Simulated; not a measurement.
# AlBGeH₄: one molecule under many settings

Aim: run AlBGeH₄ under a spread of inputs, and see what each costs and gives.

Program: an electronic-structure code, Gaussian basis. Level of theory: the settings change from run to run. These are calculated values, not measurements.

### 1 The relaxed structure

The geometry comes from an earlier relaxation with PBE0-D4 in a triple-zeta def2 set; it is a stationary point, not always the lowest conformer.

SMILES `[BH]1[AlH][GeH2]1`, 7 atoms, charge 0, spin multiplicity 1.

Atoms are counted from 1 here; the program's logs count them from 0.

Bond lengths: B1–Al2 1.999 Å, B1–Ge3 1.920 Å, B1–H4 1.185 Å, Al2–Ge3 2.491 Å, Al2–H5 1.580 Å, Ge3–H6 1.535 Å, Ge3–H7 1.658 Å. Angles: Al2–B1–Ge3 78.9°, Al2–B1–H4 149.6°, Ge3–B1–H4 131.5°, B1–Al2–Ge3 49.1°, B1–Al2–H5 168.5°, Ge3–Al2–H5 142.3°, B1–Ge3–Al2 52.0°, B1–Ge3–H6 160.0°, B1–Ge3–H7 100.1°, Al2–Ge3–H6 148.1°, Al2–Ge3–H7 48.1°, H6–Ge3–H7 99.9°.

Geometry (Å):

```mol
AlBGeH4
  3D, bonds by distance, orders not assigned

  7  7  0  0  0  0  0  0  0  0999 V2000
   -1.2112   -0.4467   -0.3632 B   0  0
    0.5144    0.0588   -1.2366 Al  0  0
   -0.1506    0.0327    1.1636 Ge  0  0
   -2.3291   -0.8278   -0.4545 H   0  0
    1.7273    0.3859   -2.1947 H   0  0
    0.2412    0.2833    2.6269 H   0  0
    1.2693    0.4458    0.4126 H   0  0
  1  2  8  0
  2  3  8  0
  1  4  8  0
  2  5  8  0
  3  6  8  0
  3  7  8  0
  1  3  8  0
M  END
```

### 2 r2SCAN/STO-3G

Options: D3(BJ) with three-body dispersion, relativity set to scalar, the search for lower states set to full.

in.yaml reads:

```yaml
crystal:
  periodic: [false, false, false]
  atoms:
    - {symbol: B, position_ang: [-1.211160, -0.446663, -0.363151]}
    - {symbol: Al, position_ang: [0.514383, 0.058789, -1.236553]}
    - {symbol: Ge, position_ang: [-0.150554, 0.032689, 1.163565]}
    - {symbol: H, position_ang: [-2.329094, -0.827834, -0.454529]}
    - {symbol: H, position_ang: [1.727267, 0.385924, -2.194659]}
    - {symbol: H, position_ang: [0.241179, 0.283334, 2.626935]}
    - {symbol: H, position_ang: [1.269277, 0.445760, 0.412595]}
basis:
  gaussian: {orbitals: STO-3G}
hamiltonian: {xc: {name: r2SCAN}, dispersion: d3bjatm, pseudopotentials: {relativity: scalar}}
scf: {lower_state_search: full}
```

The run is started by

```
> dft run in.yaml --threads 2 --pin off --events-out ev --progress --plain --max-ram 4352MiB
```

Log:

```text
Functional definition: r2SCAN
  name "r2SCAN"
  cite "Furness, Kaplan, Ning, Perdew & Sun, J. Phys. Chem. Lett. 11, 8208 (2020) doi:10.1021/acs.jpclett.0c02405"
  cite "Furness, Kaplan, Ning, Perdew & Sun, J. Phys. Chem. Lett. 11, 9248 (2020) doi:10.1021/acs.jpclett.0c03077"
  parent r2scan
  parameter k0 = 0.174
  parameter k1 = 0.065
  parameter a1 = 4.9479
  exchange = r2scan_x(k0 = k0, k1 = k1, a1 = a1)
  correlation = r2scan_c
392 factors; integrals over basis functions are off by at most 1.1e-4 eV
mean field evaluation 1: about -63450.8939 eV, gradient 2.7e2 eV
mean field evaluation 2: about -63450.8609 eV, gradient 2.7e2 eV
mean field evaluation 4: about -62598.8399 eV, gradient 3.9e2 eV
mean field evaluation 8: about -63580.4461 eV, gradient 1.1e1 eV
mean field evaluation 16: about -63552.0802 eV, gradient 6.6e1 eV
mean field evaluation 32: about -63484.5100 eV, gradient 1.5e2 eV
mean field evaluation 64: about -63563.8394 eV, gradient 2.4e1 eV
mean field -63581.55613805 eV, -2336.5790909469 hartree, gradient 1.0e-5 eV, S^2 0.000000; 2 other end points of the search recorded, 0 dependent functions left out
reference -63581.55614404 eV, -2336.5790911669 hartree; 27, 27 occupied and 9, 9 virtual orbitals, 392 factors
Total energy: -63581.59057920 eV, -2336.5803566355 hartree
Relativity: scalar
```

Wall time 3 s (2 threads of Arm Neoverse V2, shared host).

### 3 r2SCANh/x2c-TZVPPall

Options: charge -1, multiplicity 2, D3(BJ) dispersion.

in.yaml: that of step 2 with these lines changed.

```diff
@@ -11,4 +11,5 @@
 basis:
-  gaussian: {orbitals: STO-3G}
-hamiltonian: {xc: {name: r2SCAN}, dispersion: d3bjatm, pseudopotentials: {relativity: scalar}}
-scf: {lower_state_search: full}
+  gaussian: {orbitals: x2c-TZVPPall}
+total_charge: -1
+magnetization: {spin_polarized: true, initial_magnetization: 1}
+hamiltonian: {xc: {name: r2SCANh}, dispersion: d3bj}
```

The command is unchanged.

Log:

```text
Warning: the engine holds no damping parameters fitted to this dispersion correction and functional, so the run takes those fitted to r2scanh beside the three-body term, which d3bj leaves out (hamiltonian.dispersion, under Limitations)
Functional definition: r2SCANh
  name "r2SCANh"
  cite "Bursch, Neugebauer, Ehlert & Grimme, J. Chem. Phys. 156, 134105 (2022) doi:10.1063/5.0086040"
  cite "Furness, Kaplan, Ning, Perdew & Sun, J. Phys. Chem. Lett. 11, 8208 (2020) doi:10.1021/acs.jpclett.0c02405"
  cite "Furness, Kaplan, Ning, Perdew & Sun, J. Phys. Chem. Lett. 11, 9248 (2020) doi:10.1021/acs.jpclett.0c03077"
  parent r2scan
  parameter a = 0.1
  parameter k0 = 0.174
  parameter k1 = 0.065
  parameter a1 = 4.9479
  exchange = (1 - a)*r2scan_x(k0 = k0, k1 = k1, a1 = a1) + a*exact_x
  correlation = r2scan_c
1064 factors; their error is unknown
mean field evaluation 1: about -64453.1632 eV, gradient 2.9e1 eV
mean field evaluation 2: about -64441.2214 eV, gradient 4.7e1 eV
mean field evaluation 4: about -64458.0170 eV, gradient 5.9e0 eV
mean field evaluation 8: about -64458.2644 eV, gradient 3.8e-1 eV
mean field evaluation 16: about -64458.3319 eV, gradient 7.5e-3 eV
mean field evaluation 32: about -64457.4512 eV, gradient 4.7e0 eV
mean field -64458.33192325 eV, -2368.8000067529 hartree, gradient 5.4e-5 eV, S^2 0.795323; 7 other end points of the search recorded, 0 dependent functions left out
reference -64458.33193854 eV, -2368.8000073148 hartree; 28, 27 occupied and 149, 150 virtual orbitals, 1064 factors
Total energy: -64458.36999034 eV, -2368.8014056926 hartree
Relativity: scalar
```

Wall time 22 s (2 threads of Arm Neoverse V2, shared host); peak memory 0.63 GiB.

⟨S²⟩ 0.795.

### 4 RPBE/aug-cc-pVTZ

Options: charge +1, multiplicity 2, restricted open-shell orbitals, coordinates scaled by 1.12, density fitting with def2-universal-jkfit, D4 dispersion.

in.yaml reads:

```yaml
crystal:
  periodic: [false, false, false]
  atoms:
    - {symbol: B, position_ang: [-1.356499, -0.500262, -0.406729]}
    - {symbol: Al, position_ang: [0.576110, 0.065844, -1.384940]}
    - {symbol: Ge, position_ang: [-0.168621, 0.036611, 1.303193]}
    - {symbol: H, position_ang: [-2.608585, -0.927174, -0.509073]}
    - {symbol: H, position_ang: [1.934539, 0.432235, -2.458018]}
    - {symbol: H, position_ang: [0.270121, 0.317334, 2.942167]}
    - {symbol: H, position_ang: [1.421590, 0.499251, 0.462106]}
basis:
  gaussian: {orbitals: aug-cc-pVTZ, fitting: {mean_field: def2-universal-jkfit}}
total_charge: 1
magnetization: {spin_polarized: false, initial_magnetization: 1}
hamiltonian: {xc: {name: RPBE}, dispersion: d4}
```

Same command.

Log:

```text
Functional definition: RPBE
  name "RPBE"
  cite "Hammer, Hansen & Nørskov, Phys. Rev. B 59, 7413 (1999) doi:10.1103/PhysRevB.59.7413"
  cite "Perdew, Burke & Ernzerhof, Phys. Rev. Lett. 77, 3865 (1996) doi:10.1103/PhysRevLett.77.3865"
  parameter kappa = 0.804
  parameter beta = 0.06672455060314922
  exchange = rpbe_x(kappa = kappa, mu = beta*pi^2/3)
  correlation = pbe_c(beta = beta)
541 factors; integrals over basis functions are off by at most 1.2e0 eV
mean field evaluation 1: about -63835.3440 eV, gradient 4.9e1 eV
mean field evaluation 2: about -63835.3443 eV, gradient 4.9e1 eV
mean field evaluation 4: about -63840.1568 eV, gradient 2.7e1 eV
mean field evaluation 8: about -63844.4245 eV, gradient 2.7e-1 eV
mean field evaluation 16: about -63844.4242 eV, gradient 2.9e-4 eV
mean field evaluation 32: about -63835.1110 eV, gradient 3.8e1 eV
mean field -63844.42415244 eV, -2346.2393122973 hartree, gradient 7.4e-5 eV, S^2 0.750000; 2 other end points of the search recorded, 0 dependent functions left out
reference -63844.42420274 eV, -2346.2393141456 hartree; 27, 26 occupied and 220, 221 virtual orbitals, 541 factors
Total energy: -63844.79710333 eV, -2346.2530179896 hartree
```

It took 11 s on 2 threads of Arm Neoverse V2, shared host; peak memory 0.57 GiB.

### 5 r2SCAN/def2-SVPD

Options: rVV10 dispersion.

in.yaml reads:

```yaml
crystal:
  periodic: [false, false, false]
  atoms:
    - {symbol: B, position_ang: [-1.211160, -0.446663, -0.363151]}
    - {symbol: Al, position_ang: [0.514383, 0.058789, -1.236553]}
    - {symbol: Ge, position_ang: [-0.150554, 0.032689, 1.163565]}
    - {symbol: H, position_ang: [-2.329094, -0.827834, -0.454529]}
    - {symbol: H, position_ang: [1.727267, 0.385924, -2.194659]}
    - {symbol: H, position_ang: [0.241179, 0.283334, 2.626935]}
    - {symbol: H, position_ang: [1.269277, 0.445760, 0.412595]}
basis:
  gaussian: {orbitals: def2-SVPD}
hamiltonian: {xc: {name: r2SCAN}, dispersion: rvv10}
```

The command is unchanged.

Log:

```text
Functional definition: r2SCAN+rVV10
  name "r2SCAN+rVV10"
  cite "Furness, Kaplan, Ning, Perdew & Sun, J. Phys. Chem. Lett. 11, 8208 (2020) doi:10.1021/acs.jpclett.0c02405"
  cite "Furness, Kaplan, Ning, Perdew & Sun, J. Phys. Chem. Lett. 11, 9248 (2020) doi:10.1021/acs.jpclett.0c03077"
  cite "Vydrov & Van Voorhis, J. Chem. Phys. 133, 244103 (2010) doi:10.1063/1.3521275"
  cite "Sabatini, Gorni & de Gironcoli, Phys. Rev. B 87, 041108(R) (2013) doi:10.1103/PhysRevB.87.041108"
  cite "Ning et al., Phys. Rev. B 106, 075422 (2022) doi:10.1103/PhysRevB.106.075422"
  parent "r2scan"
  parameter k0 = 0.174
  parameter k1 = 0.065
  parameter a1 = 4.9479
  exchange = r2scan_x(k0 = k0, k1 = k1, a1 = a1)
  correlation = r2scan_c + rvv10(11.95, 0.0093)
1053 factors; their error is unknown
mean field evaluation 1: about -63833.8547 eV, gradient 4.8e1 eV
mean field evaluation 2: about -63815.4832 eV, gradient 7.5e1 eV
mean field evaluation 4: about -63840.8425 eV, gradient 1.0e1 eV
mean field evaluation 8: about -63841.3326 eV, gradient 1.9e-1 eV
mean field evaluation 16: about -63841.2877 eV, gradient 3.8e-5 eV
mean field -63841.28765689 eV, -2346.1240482116 hartree, gradient 3.8e-5 eV, S^2 0.000000; 0 other end points of the search recorded, 0 dependent functions left out
reference -63841.28766940 eV, -2346.1240486716 hartree; 27, 27 occupied and 87, 87 virtual orbitals, 1053 factors
Total energy: -63841.28766940 eV, -2346.1240486716 hartree
```

It took 4.4 s on 2 threads of Arm Neoverse V2, shared host.

### 6 RPBE/aug-cc-pVDZ

This run has multiplicity 3, coordinates scaled by 1.25, density fitting with cc-pVTZ-jkfit, finite nuclei, D4 dispersion.

in.yaml reads:

```yaml
crystal:
  periodic: [false, false, false]
  atoms:
    - {symbol: B, position_ang: [-1.513950, -0.558328, -0.453939]}
    - {symbol: Al, position_ang: [0.642979, 0.073487, -1.545691]}
    - {symbol: Ge, position_ang: [-0.188193, 0.040861, 1.454456]}
    - {symbol: H, position_ang: [-2.911367, -1.034792, -0.568162]}
    - {symbol: H, position_ang: [2.159084, 0.482406, -2.743323]}
    - {symbol: H, position_ang: [0.301474, 0.354167, 3.283668]}
    - {symbol: H, position_ang: [1.586596, 0.557200, 0.515744]}
basis:
  gaussian: {orbitals: aug-cc-pVDZ, fitting: {mean_field: cc-pVTZ-jkfit}, nuclear_model: gaussian}
magnetization: {spin_polarized: true, initial_magnetization: 2}
hamiltonian: {xc: {name: RPBE}, dispersion: d4}
```

The command is unchanged.

Log:

```text
Functional definition: RPBE
  name "RPBE"
  cite "Hammer, Hansen & Nørskov, Phys. Rev. B 59, 7413 (1999) doi:10.1103/PhysRevB.59.7413"
  cite "Perdew, Burke & Ernzerhof, Phys. Rev. Lett. 77, 3865 (1996) doi:10.1103/PhysRevLett.77.3865"
  parameter kappa = 0.804
  parameter beta = 0.06672455060314922
  exchange = rpbe_x(kappa = kappa, mu = beta*pi^2/3)
  correlation = pbe_c(beta = beta)
527 factors; integrals over basis functions are off by at most 3.4e-1 eV
mean field evaluation 1: about -63839.9742 eV, gradient 2.5e1 eV
mean field evaluation 2: about -63806.8015 eV, gradient 4.5e1 eV
mean field evaluation 4: about -63845.3123 eV, gradient 4.1e0 eV
mean field evaluation 8: about -63845.5362 eV, gradient 3.5e-1 eV
mean field evaluation 16: about -63845.5379 eV, gradient 3.3e-3 eV
mean field evaluation 32: about -63842.7617 eV, gradient 5.3e0 eV
mean field evaluation 64: about -63845.2322 eV, gradient 3.3e-1 eV
mean field -63845.53794822 eV, -2346.2802435372 hartree, gradient 1.2e-5 eV, S^2 2.011394; 8 other end points of the search recorded, 0 dependent functions left out
reference -63845.53804265 eV, -2346.2802470073 hartree; 28, 26 occupied and 94, 96 virtual orbitals, 527 factors
Total energy: -63846.29461049 eV, -2346.3080503628 hartree
```

Wall time 10 s (2 threads of Arm Neoverse V2, shared host).

⟨S²⟩ 2.011.

### 7 r2SCAN/aug-pcseg-2

Set apart from the defaults: atoms shaken by 0.03 Å, D3(BJ) with three-body dispersion, relativity set to none.

in.yaml reads:

```yaml
crystal:
  periodic: [false, false, false]
  atoms:
    - {symbol: B, position_ang: [-1.190686, -0.406457, -0.374085]}
    - {symbol: Al, position_ang: [0.524173, 0.046402, -1.212133]}
    - {symbol: Ge, position_ang: [-0.222174, 0.005027, 1.159077]}
    - {symbol: H, position_ang: [-2.339075, -0.863109, -0.425373]}
    - {symbol: H, position_ang: [1.767920, 0.322498, -2.143368]}
    - {symbol: H, position_ang: [0.218516, 0.268141, 2.588146]}
    - {symbol: H, position_ang: [1.258884, 0.466816, 0.404823]}
basis:
  gaussian: {orbitals: aug-pcseg-2}
hamiltonian: {xc: {name: r2SCAN}, dispersion: d3bjatm, pseudopotentials: {relativity: none}}
output: {forces: true}
```

The command is unchanged.

Log:

```text
Functional definition: r2SCAN
  name "r2SCAN"
  cite "Furness, Kaplan, Ning, Perdew & Sun, J. Phys. Chem. Lett. 11, 8208 (2020) doi:10.1021/acs.jpclett.0c02405"
  cite "Furness, Kaplan, Ning, Perdew & Sun, J. Phys. Chem. Lett. 11, 9248 (2020) doi:10.1021/acs.jpclett.0c03077"
  parent r2scan
  parameter k0 = 0.174
  parameter k1 = 0.065
  parameter a1 = 4.9479
  exchange = r2scan_x(k0 = k0, k1 = k1, a1 = a1)
  correlation = r2scan_c
1185 factors; their error is unknown
mean field evaluation 1: about -63843.6927 eV, gradient 5.9e1 eV
mean field evaluation 2: about -63817.3294 eV, gradient 9.1e1 eV
mean field evaluation 4: about -63853.7909 eV, gradient 1.3e1 eV
mean field evaluation 8: about -63854.5368 eV, gradient 2.4e-1 eV
mean field evaluation 16: about -63854.4987 eV, gradient 2.1e-4 eV
mean field -63854.49869012 eV, -2346.6095447282 hartree, gradient 9.3e-6 eV, S^2 0.000000; 0 other end points of the search recorded, 0 dependent functions left out
the calculation of the forces begins
reference -63854.49870806 eV, -2346.6095453875 hartree; 27, 27 occupied and 220, 220 virtual orbitals, 1185 factors
Total energy: -63854.53333008 eV, -2346.6108177233 hartree
Atom 0 at    -1.190686    -0.406457    -0.374085 Å, force    -2.305497    -0.977229    -0.654714 eV/Å
Atom 1 at     0.524173     0.046402    -1.212133 Å, force     0.570689     0.158174    -0.052440 eV/Å
Atom 2 at    -0.222174     0.005027     1.159077 Å, force     1.081277     0.402627     0.470632 eV/Å
Atom 3 at    -2.339075    -0.863109    -0.425373 Å, force     1.038982     0.489648    -0.080380 eV/Å
Atom 4 at     1.767920     0.322498    -2.143368 Å, force    -0.059398    -0.004589    -0.059029 eV/Å
Atom 5 at     0.218516     0.268141     2.588146 Å, force     0.006188     0.016859     0.205276 eV/Å
Atom 6 at     1.258884     0.466816     0.404823 Å, force    -0.332241    -0.085490     0.170655 eV/Å
Dipole moment:     0.232043     0.080728     0.082248 e Å
```

Run time: 8.5 s. Hardware: 2 threads of Arm Neoverse V2, shared host; peak memory 0.34 GiB.

Largest force 2.588 eV/Å, dipole 1.24 D.

[end of part 1 of 2]
